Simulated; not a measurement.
# H₃O₃SV: a spread of methods and bases, part 2 of 2

Gaussian basis; the settings change from run to run. The steps go on from the part before.

## 6. r2SCAN/def2-TZVPD

Set apart from the defaults: D3(BJ) dispersion, the search for lower states set to full.

in.yaml

```yaml
crystal:
  periodic: [false, false, false]
  atoms:
    - {symbol: O, position_ang: [-1.058358, 1.040274, 0.746631]}
    - {symbol: V, position_ang: [0.051179, 0.047530, -0.179312]}
    - {symbol: O, position_ang: [1.396558, -0.361701, 0.867823]}
    - {symbol: O, position_ang: [-0.764169, -1.425475, -0.702467]}
    - {symbol: S, position_ang: [0.681409, 1.009544, -1.816804]}
    - {symbol: H, position_ang: [-1.407507, 1.876710, 0.427857]}
    - {symbol: H, position_ang: [2.315768, -0.249952, 0.611480]}
    - {symbol: H, position_ang: [-1.122781, -1.994031, -0.011008]}
basis:
  gaussian: {orbitals: def2-TZVPD}
hamiltonian: {xc: {name: r2SCAN}, dispersion: d3bj}
scf: {lower_state_search: full}
output: {forces: true}
```

The run is started by

```
$ dft run in.yaml --threads 2 --pin off --events-out ev --progress --plain --max-ram 20480MiB --backend cpu
```

What it wrote, cut to the lines that bear on the results:

```text
Warning: the engine holds no damping parameters fitted to this dispersion correction and functional, so the run takes those fitted to r2scan beside the three-body term, which d3bj leaves out (hamiltonian.dispersion, under Limitations)
Functional definition: r2SCAN
  name "r2SCAN"
  cite "Furness, Kaplan, Ning, Perdew & Sun, J. Phys. Chem. Lett. 11, 8208 (2020) doi:10.1021/acs.jpclett.0c02405"
  cite "Furness, Kaplan, Ning, Perdew & Sun, J. Phys. Chem. Lett. 11, 9248 (2020) doi:10.1021/acs.jpclett.0c03077"
  parent r2scan
[...]
1451 factors; their error is unknown
[...]
mean field -42716.98273009 eV, -1569.8201607199 hartree, gradient 2.4e-5 eV, S^2 0.000000; 4 other end points of the search recorded, 0 dependent functions left out
[...]
reference -42716.98275676 eV, -1569.8201617001 hartree; 33, 33 occupied and 208, 208 virtual orbitals, 1451 factors
Total energy: -42717.03336527 eV, -1569.8220215286 hartree
Atom 0 at    -1.058358     1.040274     0.746631 Å, force    -0.189433     0.055206     0.312429 eV/Å
Atom 1 at     0.051179     0.047530    -0.179312 Å, force    -0.059004    -0.092751     0.123903 eV/Å
Atom 2 at     1.396558    -0.361701     0.867823 Å, force     0.119885    -0.121453     0.327607 eV/Å
Atom 3 at    -0.764169    -1.425475    -0.702467 Å, force    -0.113005    -0.220088    -0.257960 eV/Å
Atom 4 at     0.681409     1.009544    -1.816804 Å, force     0.194767     0.296753    -0.511988 eV/Å
Atom 5 at    -1.407507     1.876710     0.427857 Å, force    -0.057299     0.156363    -0.074484 eV/Å
Atom 6 at     2.315768    -0.249952     0.611480 Å, force     0.168984     0.027184    -0.063304 eV/Å
Atom 7 at    -1.122781    -1.994031    -0.011008 Å, force    -0.064895    -0.101215     0.143797 eV/Å
Dipole moment:    -0.011238     0.003260     0.267459 e Å
```

Run time: 30 s. Hardware: 2 threads, shared host; peak memory 0.51 GiB.

Largest force 0.623 eV/Å, dipole 1.29 D.

## 7. wB97X-V/6-31G*

Set apart from the defaults: multiplicity 3.

in.yaml, as its differences from that of step 6:

```diff
@@ -12,5 +12,4 @@
 basis:
-  gaussian: {orbitals: def2-TZVPD}
-hamiltonian: {xc: {name: r2SCAN}, dispersion: d3bj}
-scf: {lower_state_search: full}
-output: {forces: true}
+  gaussian: {orbitals: "6-31G*"}
+magnetization: {spin_polarized: true, initial_magnetization: 2}
+hamiltonian: {xc: {name: wB97X-V}}
```

Launched as before.

What it wrote, cut to the lines that bear on the results:

```text
Functional definition: wB97X-V
  name "wB97X-V"
  cite "Mardirossian & Head-Gordon, Phys. Chem. Chem. Phys. 16, 9904 (2014) doi:10.1039/C3CP54374A"
  cite "Becke, J. Chem. Phys. 107, 8554 (1997) doi:10.1063/1.475007"
  cite "Vydrov & Van Voorhis, J. Chem. Phys. 133, 244103 (2010) doi:10.1063/1.3521275"
[...]
      + integral(e_c_pw_opposite_spin*poly(b97_u_opposite, cos0, cos1)) + vv10(b, c)
1025 factors; integrals over basis functions are off by at most 7.1e-4 eV
228 factors; integrals over basis functions are off by at most 1.6e-5 eV
[...]
mean field -42704.00738749 eV, -1569.3433256743 hartree, gradient 4.4e-6 eV, S^2 2.004811; 6 other end points of the search recorded, 0 dependent functions left out
reference -42704.00738374 eV, -1569.3433255365 hartree; 34, 32 occupied and 72, 74 virtual orbitals, 1025 factors
Total energy: -42704.00738374 eV, -1569.3433255365 hartree
```

Run time: 46 s. Hardware: 2 threads, shared host; peak memory 0.62 GiB.

⟨S²⟩ 2.005.

## 8. B97M-V/cc-pVTZ

Set apart from the defaults: unrestricted orbitals.

in.yaml, as its differences from that of step 7:

```diff
@@ -12,4 +12,4 @@
 basis:
-  gaussian: {orbitals: "6-31G*"}
-magnetization: {spin_polarized: true, initial_magnetization: 2}
-hamiltonian: {xc: {name: wB97X-V}}
+  gaussian: {orbitals: cc-pVTZ}
+magnetization: {spin_polarized: true, initial_magnetization: 0}
+hamiltonian: {xc: {name: B97M-V}}
```

The command is unchanged.

What it wrote, cut to the lines that bear on the results:

```text
Functional definition: B97M-V
  name "B97M-V"
  cite "Mardirossian & Head-Gordon, J. Chem. Phys. 142, 074111 (2015) doi:10.1063/1.4907719"
  cite "Becke, J. Chem. Phys. 107, 8554 (1997) doi:10.1063/1.475007"
  cite "Vydrov & Van Voorhis, J. Chem. Phys. 133, 244103 (2010) doi:10.1063/1.3521275"
  # Of w^i u^j: cxij and so on, Table III.
[...]
  gx(w, u) = cx00 + cx01*u + cx02*u^2 + (cx10 + cx11*u)*w
  gss(w, u) = css00 + css02*u^2 + css10*w + (css32*w^3 + css42*w^4)*u^2
  gos(w, u) = cos00 + cos01*u + cos03*u^3 + cos10*w + cos32*w^3*u^2
[...]
      + integral(e_c_pw_mod_opposite_spin*gos(b97_w_opposite, b97_u_opposite)) + vv10(b, c)
1447 factors; their error is unknown
[...]
mean field -42710.37296317 eV, -1569.5772562661 hartree, gradient 1.4e-5 eV, S^2 0.000000; 0 other end points of the search recorded, 0 dependent functions left out
reference -42710.37306769 eV, -1569.5772601070 hartree; 33, 33 occupied and 201, 201 virtual orbitals, 1447 factors
Total energy: -42710.37306769 eV, -1569.5772601070 hartree
```

It took 36 s on 2 threads, shared host; peak memory 0.67 GiB.

⟨S²⟩ 0.000.

## 9. wPBEh/pcseg-2

Options: coordinates scaled by 0.96, a point charge of -1.00 e beside it.

in.yaml

```yaml
crystal:
  periodic: [false, false, false]
  atoms:
    - {symbol: O, position_ang: [-1.016024, 0.998663, 0.716766]}
    - {symbol: V, position_ang: [0.049132, 0.045629, -0.172140]}
    - {symbol: O, position_ang: [1.340695, -0.347233, 0.833110]}
    - {symbol: O, position_ang: [-0.733602, -1.368456, -0.674369]}
    - {symbol: S, position_ang: [0.654152, 0.969163, -1.744132]}
    - {symbol: H, position_ang: [-1.351206, 1.801641, 0.410743]}
    - {symbol: H, position_ang: [2.223138, -0.239954, 0.587021]}
    - {symbol: H, position_ang: [-1.077869, -1.914270, -0.010568]}
basis:
  gaussian: {orbitals: pcseg-2, point_charges: [{charge: -1.00, position_ang: [6.864, 0.452, -0.594]}]}
hamiltonian: {xc: {name: wPBEh}}
output: {forces: true}
```

Same command.

What it wrote, cut to the lines that bear on the results:

```text
Functional definition: wPBEh
  name "wPBEh"
  cite "Heyd, Scuseria & Ernzerhof, J. Chem. Phys. 118, 8207 (2003) doi:10.1063/1.1564060"
  cite "Krukau, Vydrov, Izmaylov & Scuseria, J. Chem. Phys. 125, 224106 (2006) doi:10.1063/1.2404663"
  cite "Heyd & Scuseria, J. Chem. Phys. 120, 7274 (2004) doi:10.1063/1.1668634"
  cite "Ernzerhof & Perdew, J. Chem. Phys. 109, 3313 (1998) doi:10.1063/1.476928"
  cite "Perdew, Burke & Ernzerhof, Phys. Rev. Lett. 77, 3865 (1996) doi:10.1103/PhysRevLett.77.3865"
  parent pbe
[...]
1440 factors; their error is unknown
92 factors; integrals over basis functions are off by at most 2.9e-7 eV
[...]
mean field -42706.07063888 eV, -1569.4191487645 hartree, gradient 5.0e-5 eV, S^2 0.000000; 0 other end points of the search recorded, 0 dependent functions left out
[...]
reference -42706.07067588 eV, -1569.4191501242 hartree; 33, 33 occupied and 189, 189 virtual orbitals, 1440 factors
Total energy: -42706.07067588 eV, -1569.4191501242 hartree
Atom 0 at    -1.016024     0.998663     0.716766 Å, force    -1.287320     0.007007     2.258894 eV/Å
Atom 1 at     0.049132     0.045629    -0.172140 Å, force     0.470935    -0.160760     0.193268 eV/Å
Atom 2 at     1.340695    -0.347233     0.833110 Å, force    -0.165836    -0.831598     2.016764 eV/Å
Atom 3 at    -0.733602    -1.368456    -0.674369 Å, force    -0.751178    -1.342852    -2.228189 eV/Å
Atom 4 at     0.654152     0.969163    -1.744132 Å, force     0.982969     1.575930    -2.637936 eV/Å
Atom 5 at    -1.351206     1.801641     0.410743 Å, force    -0.817207     1.877331    -0.584768 eV/Å
Atom 6 at     2.223138    -0.239954     0.587021 Å, force     2.406814     0.222793    -0.461907 eV/Å
Atom 7 at    -1.077869    -1.914270    -0.010568 Å, force    -0.775667    -1.333100     1.413767 eV/Å
Dipole moment:     0.169556     0.013577     0.258050 e Å
```

It took 12 s on 2 threads, shared host; peak memory 0.73 GiB.

Largest force 3.226 eV/Å, dipole 1.48 D.

## 10. SPW92/aug-cc-pVDZ

in.yaml

```yaml
crystal:
  periodic: [false, false, false]
  atoms:
    - {symbol: O, position_ang: [-1.058358, 1.040274, 0.746631]}
    - {symbol: V, position_ang: [0.051179, 0.047530, -0.179312]}
    - {symbol: O, position_ang: [1.396558, -0.361701, 0.867823]}
    - {symbol: O, position_ang: [-0.764169, -1.425475, -0.702467]}
    - {symbol: S, position_ang: [0.681409, 1.009544, -1.816804]}
    - {symbol: H, position_ang: [-1.407507, 1.876710, 0.427857]}
    - {symbol: H, position_ang: [2.315768, -0.249952, 0.611480]}
    - {symbol: H, position_ang: [-1.122781, -1.994031, -0.011008]}
basis:
  gaussian: {orbitals: aug-cc-pVDZ}
hamiltonian: {xc: {name: SPW92}}
```

Launched as before.

What it wrote:

```text
Functional definition: SPW92
  name "SPW92"
  cite "Dirac, Proc. Camb. Phil. Soc. 26, 376 (1930) doi:10.1017/S0305004100016108"
  cite "Slater, Phys. Rev. 81, 385 (1951) doi:10.1103/PhysRev.81.385"
  cite "Perdew & Wang, Phys. Rev. B 45, 13244 (1992) doi:10.1103/PhysRevB.45.13244"
  exchange = slater_x
  correlation = pw_c
1581 factors; their error is unknown
mean field evaluation 1: about -42549.9366 eV, gradient 1.3e2 eV
mean field evaluation 2: about -41787.3589 eV, gradient 4.7e2 eV
mean field evaluation 4: about -42490.1879 eV, gradient 2.8e2 eV
mean field evaluation 8: about -42581.2481 eV, gradient 1.0e0 eV
mean field evaluation 16: about -42581.2182 eV, gradient 7.0e-3 eV
mean field -42581.21821080 eV, -1564.8309066605 hartree, gradient 1.6e-5 eV, S^2 0.000000; 0 other end points of the search recorded, 0 dependent functions left out
reference -42581.21828032 eV, -1564.8309092155 hartree; 33, 33 occupied and 149, 149 virtual orbitals, 1581 factors
Total energy: -42581.21828032 eV, -1564.8309092155 hartree
```

It took 3.3 s on 2 threads, shared host.

## 11. All runs side by side

| level | charge | multiplicity | geometry | functions | energy (eV) | time |
| --- | --- | --- | --- | --- | --- | --- |
| B2GP-PLYP/6-31G | 0 | 1 | shaken | 75 | -42689.027 | 8 s |
| revPBE0/def2-TZVP | -1 | 2 | shaken | 193 | -42713.175 | 45 s |
| wPBEh/6-31G | 0 | 1 | relaxed | 75 | -42697.691 | 12 s |
| PBE0-DH/def2-TZVPP | -1 | 2 | relaxed, point charge | 241 | -42701.795 | 5.3 min |
| r2SCAN/def2-TZVPD | 0 | 1 | relaxed | 241 | -42717.033 | 30 s |
| wB97X-V/6-31G* | 0 | 3 | relaxed | 106 | -42704.007 | 46 s |
| B97M-V/cc-pVTZ | 0 | 1 | relaxed | 234 | -42710.373 | 36 s |
| wPBEh/pcseg-2 | 0 | 1 | scaled, point charge | 222 | -42706.071 | 12 s |
| SPW92/aug-cc-pVDZ | 0 | 1 | relaxed | 182 | -42581.218 | 3.3 s |

## 12. What came out

This closing draws on all 2 parts.

```
                                         quantity                        value
                                             runs                            9
                                         quickest     SPW92/aug-cc-pVDZ, 3.3 s
                                          slowest  PBE0-DH/def2-TZVPP, 5.3 min
spread of total energies, same state and geometry                     135.8 eV
                  dipole, same state and geometry               1.29 to 1.50 D
```

In words: Run time spans a factor of 96, from SPW92/aug-cc-pVDZ to PBE0-DH/def2-TZVPP. The jobs differ in tasks and options as well as level. Total energies at one charge and spin differ by 136 eV between levels, so only differences within one level mean anything. At the PBE0-D4/def2-TZVP geometry and in the same state, runs without warnings or point charges leave forces up to 1.01 eV/Å (wPBEh/6-31G), against 3.6 eV/Å where the atoms were moved.
